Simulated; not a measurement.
# TiH2 (singlet): correlated methods under varied settings at scale of all distances = 1.134

Aim: run TiH2 (singlet) at one geometry under a spread of methods and options, and see what each costs and gives.

The runs use an electronic-structure code, Gaussian basis; the settings change from run to run.

15 further runs of the same task are left out: 4 for a known fault of the program, 10 that didn't finish, 1 set aside as unsound or not needed.

## Step 1: The system

The geometry derives from a PBE0/def2-TZVP stationary point (not a proven minimum). All distances are scaled together.

3 atoms, charge 0, spin multiplicity 1.

Atoms are counted from 1 here; the program's logs count them from 0.

Bond lengths: Ti1–H2 2.095 Å, Ti1–H3 2.095 Å. Angles: H2–Ti1–H3 180.0°.

Geometry (Å):

```xyz
3
charge 0, multiplicity 1
Ti    0.00000    0.00000    0.00000
H     0.00000    0.00000   -2.09495
H     0.00000    0.00000    2.09495
```

## Step 2: NEVPT2(2,7)/def2-SVP

in.yaml reads:

```yaml
crystal:
  periodic: [false, false, false]
  atoms:
    - {symbol: Ti, position_ang: [0.000000, 0.000000, 0.000000]}
    - {symbol: H, position_ang: [0.000000, 0.000000, -2.094952]}
    - {symbol: H, position_ang: [0.000000, 0.000000, 2.094952]}
basis:
  gaussian: {orbitals: def2-SVP, fitting: {mean_field: def2-universal-jkfit}, point_charges: [{charge: -0.50, position_ang: [2.727, -0.371, 0.206]}]}
correlation: {method: sc_nevpt2, electrons: all, active_space: {window: {electrons: 2, orbitals: 7}}}
output: {forces: true}
```

Launch:

```sh
$ dft run in.yaml --threads 1 --pin off --events-out ev --progress --plain --max-ram 2393MiB
```

Standard output:

```text
Functional definition: HF
  name "HF"
  cite "Fock, Z. Phys. 61, 126 (1930) doi:10.1007/BF01340294"
  parent pbe
  exchange = exact_x
  correlation = 0
300 factors; integrals over basis functions are off by at most 4.5e-1 eV
mean field evaluation 1: about -23102.5728 eV, gradient 3.2e1 eV
mean field evaluation 2: about -23110.4996 eV, gradient 1.5e1 eV
mean field evaluation 4: about -23111.5688 eV, gradient 1.2e0 eV
mean field evaluation 8: about -23111.5901 eV, gradient 5.8e-1 eV
mean field evaluation 16: about -23112.4770 eV, gradient 6.4e-1 eV
mean field evaluation 32: about -23112.4884 eV, gradient 2.4e-2 eV
mean field evaluation 64: about -23111.6493 eV, gradient 1.2e0 eV
mean field evaluation 96: about -23111.4728 eV, gradient 1.9e0 eV
mean field -23112.48878284 eV, -849.3682965619 hartree, gradient 7.3e-9 eV, S^2 0.000000; 14 other end points of the search recorded, 0 dependent functions left out; unrestricted orbitals would lower it
reference -23112.48878284 eV, -849.3682965619 hartree; 12, 12 occupied and 29, 29 virtual orbitals, 300 factors
state -23113.28588291 eV, -849.3975894491 hartree
state -23113.28588291 eV, -849.3975894491 hartree; corrected -23118.59220769 eV, -849.5925932878 hartree
the calculation of the forces begins
WARN: the results are in doubt because close orbitals or states may skew the forces
Total energy: -23118.59220769 eV, -849.5925932878 hartree
Atom 0 at     0.000000     0.000000     0.000000 Å, force     1.304580    -0.177484     0.128370 eV/Å
Atom 1 at     0.000000     0.000000    -2.094952 Å, force    -0.267397     0.036379     1.477912 eV/Å
Atom 2 at     0.000000     0.000000     2.094952 Å, force    -0.335161     0.045598    -1.501192 eV/Å
Dipole moment:     0.208865    -0.028415     0.006109 e Å
In doubt: close orbitals or states may skew the forces
```

It took 2.5 s on 1 thread of Arm Neoverse V1, shared host.

From the report: 49 determinants; active occupations 1.12, 0.38, 0.30, 0.11, 0.08, 0.00, 0.00. The program marks this result as in doubt; its last lines say why.

## Step 3: MP2 on RHF/def2-SVP

in.yaml reads:

```yaml
crystal:
  periodic: [false, false, false]
  atoms:
    - {symbol: Ti, position_ang: [0.000000, 0.000000, 0.000000]}
    - {symbol: H, position_ang: [0.000000, 0.000000, -2.094952]}
    - {symbol: H, position_ang: [0.000000, 0.000000, 2.094952]}
basis:
  gaussian: {orbitals: def2-SVP, fitting: {mean_field: def2-universal-jkfit}, point_charges: [{charge: -1.00, position_ang: [3.196, -0.546, -0.490]}]}
magnetization: {spin_polarized: false}
hamiltonian: {pseudopotentials: {relativity: none}}
correlation: {method: mp2, electrons: outside_noble_gas}
output: {forces: true}
```

Launched as before.

Standard output, cut to the lines that bear on the results:

```text
Functional definition: HF
  name "HF"
  cite "Fock, Z. Phys. 61, 126 (1930) doi:10.1007/BF01340294"
  parent pbe
[...]
300 factors; integrals over basis functions are off by at most 4.5e-1 eV
[...]
mean field -23112.70514234 eV, -849.3762476267 hartree, gradient 3.3e-9 eV, S^2 0.000000; 16 other end points of the search recorded, 0 dependent functions left out; unrestricted orbitals would lower it
[...]
unrestricted determinant -23113.82341689 eV, -849.4173434584 hartree, S^2 0.9986
9 core orbitals not correlated: weight in the atoms' cores, before any rotation towards them, 1.000 or more for the frozen orbitals, at most 0.000 for the correlated occupied ones
reference -23112.70514234 eV, -849.3762476267 hartree; 3, 3 occupied and 29, 29 virtual orbitals, 300 factors
second order -1.57144221 eV of doubles, -0.00000000 eV of singles
[...]
Total energy: -23114.27658455 eV, -849.4339970629 hartree
Atom 0 at     0.000000     0.000000     0.000000 Å, force     1.900287    -0.324642    -0.343615 eV/Å
Atom 1 at     0.000000     0.000000    -2.094952 Å, force    -0.649539     0.110966     1.328502 eV/Å
Atom 2 at     0.000000     0.000000     2.094952 Å, force    -0.448008     0.076537    -1.240063 eV/Å
Dipole moment:     0.216828    -0.037043    -0.034006 e Å
```

It took 2 s on 1 thread of Arm Neoverse V1, shared host.

## Step 4: NEVPT2(8,6)/6-31G*

in.yaml reads:

```yaml
crystal:
  periodic: [false, false, false]
  atoms:
    - {symbol: Ti, position_ang: [0.000000, 0.000000, 0.000000]}
    - {symbol: H, position_ang: [0.000000, 0.000000, -2.094952]}
    - {symbol: H, position_ang: [0.000000, 0.000000, 2.094952]}
basis:
  gaussian: {orbitals: "6-31G*"}
correlation: {method: sc_nevpt2, electrons: valence, active_space: {window: {electrons: 8, orbitals: 6}, states: [{multiplicity: 1, weights: [0.5, 1]}]}}
output: {forces: true}
```

The command is unchanged.

Standard output, cut to the lines that bear on the results:

```text
Functional definition: HF
  name "HF"
  cite "Fock, Z. Phys. 61, 126 (1930) doi:10.1007/BF01340294"
  parent pbe
[...]
725 factors; integrals over basis functions are off by at most 1.3e-7 eV
[...]
mean field -23112.85260491 eV, -849.3816667762 hartree, gradient 3.0e-6 eV, S^2 0.000000; 11 other end points of the search recorded, 0 dependent functions left out; unrestricted orbitals would lower it
reference -23112.85260491 eV, -849.3816667762 hartree; 12, 12 occupied and 28, 28 virtual orbitals, 725 factors
state -23114.00286983 eV, -849.4239382325 hartree
state -23113.81539122 eV, -849.4170485205 hartree
state -23114.00286983 eV, -849.4239382325 hartree; corrected -23118.83664556 eV, -849.6015762139 hartree
state -23113.81539122 eV, -849.4170485205 hartree; corrected -23118.81368627 eV, -849.6007324758 hartree
state -23114.05235785 eV, -849.4257568837 hartree
state -23113.74938986 eV, -849.4146230152 hartree
state -23114.05235785 eV, -849.4257568837 hartree; corrected -23119.01117711 eV, -849.6079901303 hartree
state -23113.74938986 eV, -849.4146230152 hartree; corrected -23118.82939721 eV, -849.6013098422 hartree
state -23114.05235785 eV, -849.4257568837 hartree; corrected -23119.01117711 eV, -849.6079901303 hartree
state -23113.74938986 eV, -849.4146230152 hartree; corrected -23118.82939721 eV, -849.6013098422 hartree
[...]
WARN: the results are in doubt because another end's mean lies 0.028 eV lower, and its corrected mean 0.069 eV higher
Total energy: -23118.88999051 eV, -849.6035366049 hartree
Atom 0 at     0.000000     0.000000     0.000000 Å, force    -0.000000     0.000000    -0.000000 eV/Å
Atom 1 at     0.000000     0.000000    -2.094952 Å, force     0.000000     0.000000     1.497899 eV/Å
Atom 2 at     0.000000     0.000000     2.094952 Å, force    -0.000000    -0.000000    -1.497899 eV/Å
Dipole moment:     0.000000     0.000000     0.000000 e Å
In doubt: another end's mean lies 0.028 eV lower, and its corrected mean 0.069 eV higher
```

Run time: 8 s. Hardware: 1 thread of Arm Neoverse V1, shared host.

From the report: 57 determinants; active occupations (of the averaged states) 2.00, 1.99, 1.99, 1.23, 0.77, 0.01. The program marks this result as in doubt; its last lines say why.

## Step 5: BCCD(T)/def2-SVP

in.yaml reads:

```yaml
crystal:
  periodic: [false, false, false]
  atoms:
    - {symbol: Ti, position_ang: [0.000000, 0.000000, 0.000000]}
    - {symbol: H, position_ang: [0.000000, 0.000000, -2.094952]}
    - {symbol: H, position_ang: [0.000000, 0.000000, 2.094952]}
basis:
  gaussian: {orbitals: def2-SVP}
magnetization: {spin_polarized: false}
hamiltonian: {xc: {name: PBE0}}
correlation: {method: bccd_t, electrons: outside_noble_gas}
accuracy: high
```

Launched as before.

Standard output, cut to the lines that bear on the results:

```text
Functional definition: PBE0
  name "PBE0"
  cite "Adamo & Barone, J. Chem. Phys. 110, 6158 (1999) doi:10.1063/1.478522"
  cite "Perdew, Burke & Ernzerhof, Phys. Rev. Lett. 77, 3865 (1996) doi:10.1103/PhysRevLett.77.3865"
  parent pbe
[...]
853 factors; integrals over basis functions are off by at most 4.0e-9 eV
[...]
mean field -23133.57878959 eV, -850.1433400145 hartree, gradient 1.7e-8 eV, S^2 0.000000; 5 other end points of the search recorded, 0 dependent functions left out; unrestricted orbitals would lower it
[...]
unrestricted determinant -23112.85364660 eV, -849.3817050577 hartree, S^2 1.0018
9 core orbitals not correlated: weight in the atoms' cores, before any rotation towards them, 1.000 or more for the frozen orbitals, at most 0.000 for the correlated occupied ones
reference -23111.42846262 eV, -849.3293305124 hartree; 3, 3 occupied and 29, 29 virtual orbitals, 853 factors
second order -1.77145873 eV of doubles, -0.21515141 eV of singles
cycle   1  -2.33053659 eV  change   -3.5e-1 eV  update   5.9e-2
[...]
cycle  46  -2.86977639 eV  change  -1.9e-10 eV  update  6.6e-10
perturbative correction -0.11216909 eV, -0.0041221381 hartree
Total energy: -23114.41040810 eV, -849.4389149875 hartree
```

Run time: 7 s. Hardware: 1 thread of Arm Neoverse V1, shared host.

From the report: correlation -2.9819 eV; largest double amplitude 0.38.

## Step 6: CCSDT(Q) on RHF/def2-SVPD

in.yaml reads:

```yaml
crystal:
  periodic: [false, false, false]
  atoms:
    - {symbol: Ti, position_ang: [0.000000, 0.000000, 0.000000]}
    - {symbol: H, position_ang: [0.000000, 0.000000, -2.094952]}
    - {symbol: H, position_ang: [0.000000, 0.000000, 2.094952]}
basis:
  gaussian: {orbitals: def2-SVPD}
magnetization: {spin_polarized: false}
correlation: {method: ccsdt_q, electrons: outside_noble_gas, diis_vectors: 4}
scf: {omitted_lower_state_checks: [cluster_reference]}
```

The command is unchanged.

Standard output, cut to the lines that bear on the results:

```text
Functional definition: HF
  name "HF"
  cite "Fock, Z. Phys. 61, 126 (1930) doi:10.1007/BF01340294"
  parent pbe
[...]
900 factors; integrals over basis functions are off by at most 1.6e-7 eV
[...]
mean field -23111.84843521 eV, -849.3447642204 hartree, gradient 4.4e-7 eV, S^2 0.000000; 9 other end points of the search recorded, 0 dependent functions left out; unrestricted orbitals would lower it
9 core orbitals not correlated: weight in the atoms' cores, before any rotation towards them, 1.000 or more for the frozen orbitals, at most 0.000 for the correlated occupied ones
reference -23111.84843521 eV, -849.3447642204 hartree; 3, 3 occupied and 38, 38 virtual orbitals, 900 factors
second order -1.74845908 eV of doubles, -0.00000000 eV of singles
cycle   1  -2.17801728 eV  change   -4.3e-1 eV  update   6.7e-2
[...]
cycle  87  -2.91436711 eV  change    5.5e-8 eV  update   2.1e-7
perturbative correction -0.01305879 eV, -0.0004799016 hartree
WARN: these amplitudes may be one of several solutions (largest doubles amplitude 0.54, level shift 0.00 eV)
Total energy: -23114.77586111 eV, -849.4523451379 hartree
Checks for a lower state left out: cluster_reference
```

Wall time 11 s (1 thread of Arm Neoverse V1, shared host).

From the report: correlation -2.9274 eV; T1 0.014; largest double amplitude 0.54. The report flags that the cluster equations may have other roots.

## Step 7: BCCD(T) on RHF/cc-pVDZ

in.yaml reads:

```yaml
crystal:
  periodic: [false, false, false]
  atoms:
    - {symbol: Ti, position_ang: [0.000000, 0.000000, 0.000000]}
    - {symbol: H, position_ang: [0.000000, 0.000000, -2.094952]}
    - {symbol: H, position_ang: [0.000000, 0.000000, 2.094952]}
basis:
  gaussian: {orbitals: cc-pVDZ}
magnetization: {spin_polarized: false}
correlation: {method: bccd_t, electrons: valence}
output: {forces: true}
```

Launched as before.

Standard output, cut to the lines that bear on the results:

```text
Functional definition: HF
  name "HF"
  cite "Fock, Z. Phys. 61, 126 (1930) doi:10.1007/BF01340294"
  parent pbe
[...]
556 factors; integrals over basis functions are off by at most 7.5e-4 eV
[...]
mean field -23115.21770768 eV, -849.4685827000 hartree, gradient 8.3e-7 eV, S^2 0.000000; 16 other end points of the search recorded, 0 dependent functions left out; unrestricted orbitals would lower it
[...]
determinant -23115.21770768 eV, -849.4685827000 hartree, with singles and doubles -23122.37443635 eV, -849.7315876277 hartree
determinant -23114.24946717 eV, -849.4330005177 hartree, with singles and doubles -23121.53797335 eV, -849.7008481794 hartree
determinant -23114.23793533 eV, -849.4325767303 hartree, with singles and doubles -23121.86525526 eV, -849.7128755675 hartree
determinant -23103.46184668 eV, -849.0365627767 hartree, with no singles and doubles
[...]
unrestricted determinant -23116.28031602 eV, -849.5076328363 hartree, S^2 1.0026
5 core orbitals not correlated: weight in the atoms' cores, before any rotation towards them, 1.000 or more for the frozen orbitals, at most 0.000 for the correlated occupied ones
reference -23115.21770768 eV, -849.4685827000 hartree; 7, 7 occupied and 41, 41 virtual orbitals, 556 factors
second order -5.97428942 eV of doubles, -0.00000000 eV of singles
cycle   1  -7.17501662 eV  change    5.5e-3 eV  update   3.9e-3
[...]
cycle  18  -7.17391762 eV  change    5.5e-7 eV  update   4.4e-7
perturbative correction -0.25289405 eV, -0.0092936851 hartree
[...]
Total energy: -23122.64451936 eV, -849.7415129951 hartree
Atom 0 at     0.000000     0.000000     0.000000 Å, force     0.000000    -0.000000     0.000000 eV/Å
Atom 1 at     0.000000     0.000000    -2.094952 Å, force    -0.000000    -0.000000     1.526426 eV/Å
Atom 2 at     0.000000     0.000000     2.094952 Å, force     0.000000     0.000000    -1.526426 eV/Å
Dipole moment:    -0.000000     0.000000    -0.000000 e Å
```

Wall time 16 s (1 thread of Arm Neoverse V1, shared host).

From the report: correlation -7.4268 eV; largest double amplitude 0.07.

## Step 8: BCCD on UHF/cc-pVDZ

in.yaml, as its differences from that of step 7:

```diff
@@ -8,4 +8,4 @@
   gaussian: {orbitals: cc-pVDZ}
-magnetization: {spin_polarized: false}
-correlation: {method: bccd_t, electrons: valence}
-output: {forces: true}
+magnetization: {spin_polarized: true, initial_magnetization: 0}
+correlation: {method: bccd, electrons: outside_noble_gas}
+accuracy: high
```

The command is unchanged.

Standard output, cut to the lines that bear on the results:

```text
Functional definition: HF
  name "HF"
  cite "Fock, Z. Phys. 61, 126 (1930) doi:10.1007/BF01340294"
  parent pbe
[...]
1074 factors; integrals over basis functions are off by at most 3.3e-9 eV
[...]
mean field -23116.28031952 eV, -849.5076329649 hartree, gradient 9.5e-8 eV, S^2 1.002580; 44 other end points of the search recorded, 0 dependent functions left out
determinant -23116.28031952 eV, -849.5076329649 hartree, with singles and doubles -23118.66492349 eV, -849.5952655444 hartree
determinant -23116.23541129 eV, -849.5059826178 hartree, with singles and doubles -23118.64875593 eV, -849.5946713974 hartree
determinant -23116.21728427 eV, -849.5053164621 hartree, with singles and doubles -23118.63605614 eV, -849.5942046887 hartree
determinant -23116.11744019 eV, -849.5016472598 hartree, with singles and doubles -23118.58507495 eV, -849.5923311647 hartree
[...]
determinant -23116.11340992 eV, -849.5014991502 hartree, with singles and doubles -23118.80805862 eV, -849.6005256632 hartree
determinant -23116.02935720 eV, -849.4984102698 hartree, with singles and doubles -23118.62738739 eV, -849.5938861181 hartree
determinant -23115.65141593 eV, -849.4845211843 hartree, with singles and doubles -23118.60113567 eV, -849.5929213853 hartree
9 core orbitals not correlated: weight in the atoms' cores, before any rotation towards them, 0.999 or more for the frozen orbitals, at most 0.000 for the correlated occupied ones
reference -23116.28031952 eV, -849.5076329649 hartree; 3, 3 occupied and 41, 41 virtual orbitals, 1074 factors
second order -1.62255777 eV of doubles, -0.00000000 eV of singles
cycle   1  -2.59327669 eV  change   -5.4e-3 eV  update   6.3e-3
[...]
cycle 136  -2.58056048 eV  change   1.1e-10 eV  update  2.1e-10
WARN: the results are in doubt because among natural orbitals full CI differs from the method by +1.336 eV
Total energy: -23118.86088000 eV, -849.6024668133 hartree
In doubt: among natural orbitals full CI differs from the method by +1.336 eV
```

Wall time 89 s (1 thread of Arm Neoverse V1, shared host).

From the report: ⟨S²⟩ of the determinant 1.003 (pure singlet: 0.00); correlation -2.5806 eV; largest double amplitude 0.30. The determinant is far from a pure spin state, so its energy mixes those of several spin states (harmless only where they are near-degenerate, as at dissociation). Mind the lines of doubt at the end of the log.

## Step 9: All runs side by side

Where basis and cores are those of an earlier FCI/def2-SVP run (-23114.4809 eV), and the state is the same kind, the miss against it is given. † marks a result that the program doubts.

```csv
level,correlated,functions,energy (eV),from FCI (meV),time
"NEVPT2(2,7)/def2-SVP (beside a point charge) †",all,41,-23118.5922,,2.5 s
MP2 on RHF/def2-SVP (beside a point charge),outside noble gas,41,-23114.2766,,2 s
"NEVPT2(8,6)/6-31G* (mean of several states) †",valence,40,-23118.8900,,8 s
BCCD(T)/def2-SVP (on PBE0 orbitals),outside noble gas,41,-23114.4104,70.5,7 s
CCSDT(Q) on RHF/def2-SVPD †,outside noble gas,50,-23114.7759,,11 s
BCCD(T) on RHF/cc-pVDZ,valence,53,-23122.6445,,16 s
BCCD on UHF/cc-pVDZ †,outside noble gas,53,-23118.8609,,89 s
```

## Step 10: Summary of results

| quantity | value |
| --- | --- |
| runs | 7 |
| quickest | MP2 on RHF/def2-SVP (beside a point charge), 2 s |
| slowest | BCCD on UHF/cc-pVDZ †, 89 s |

In words: Total energies in different bases, with other cores or another treatment of relativity can't be set against each other. BCCD on UHF/cc-pVDZ † took 43 times as long as MP2 on RHF/def2-SVP (beside a point charge); the jobs differ in more than the method. Cores frozen from Kohn-Sham orbitals shift the total energy.
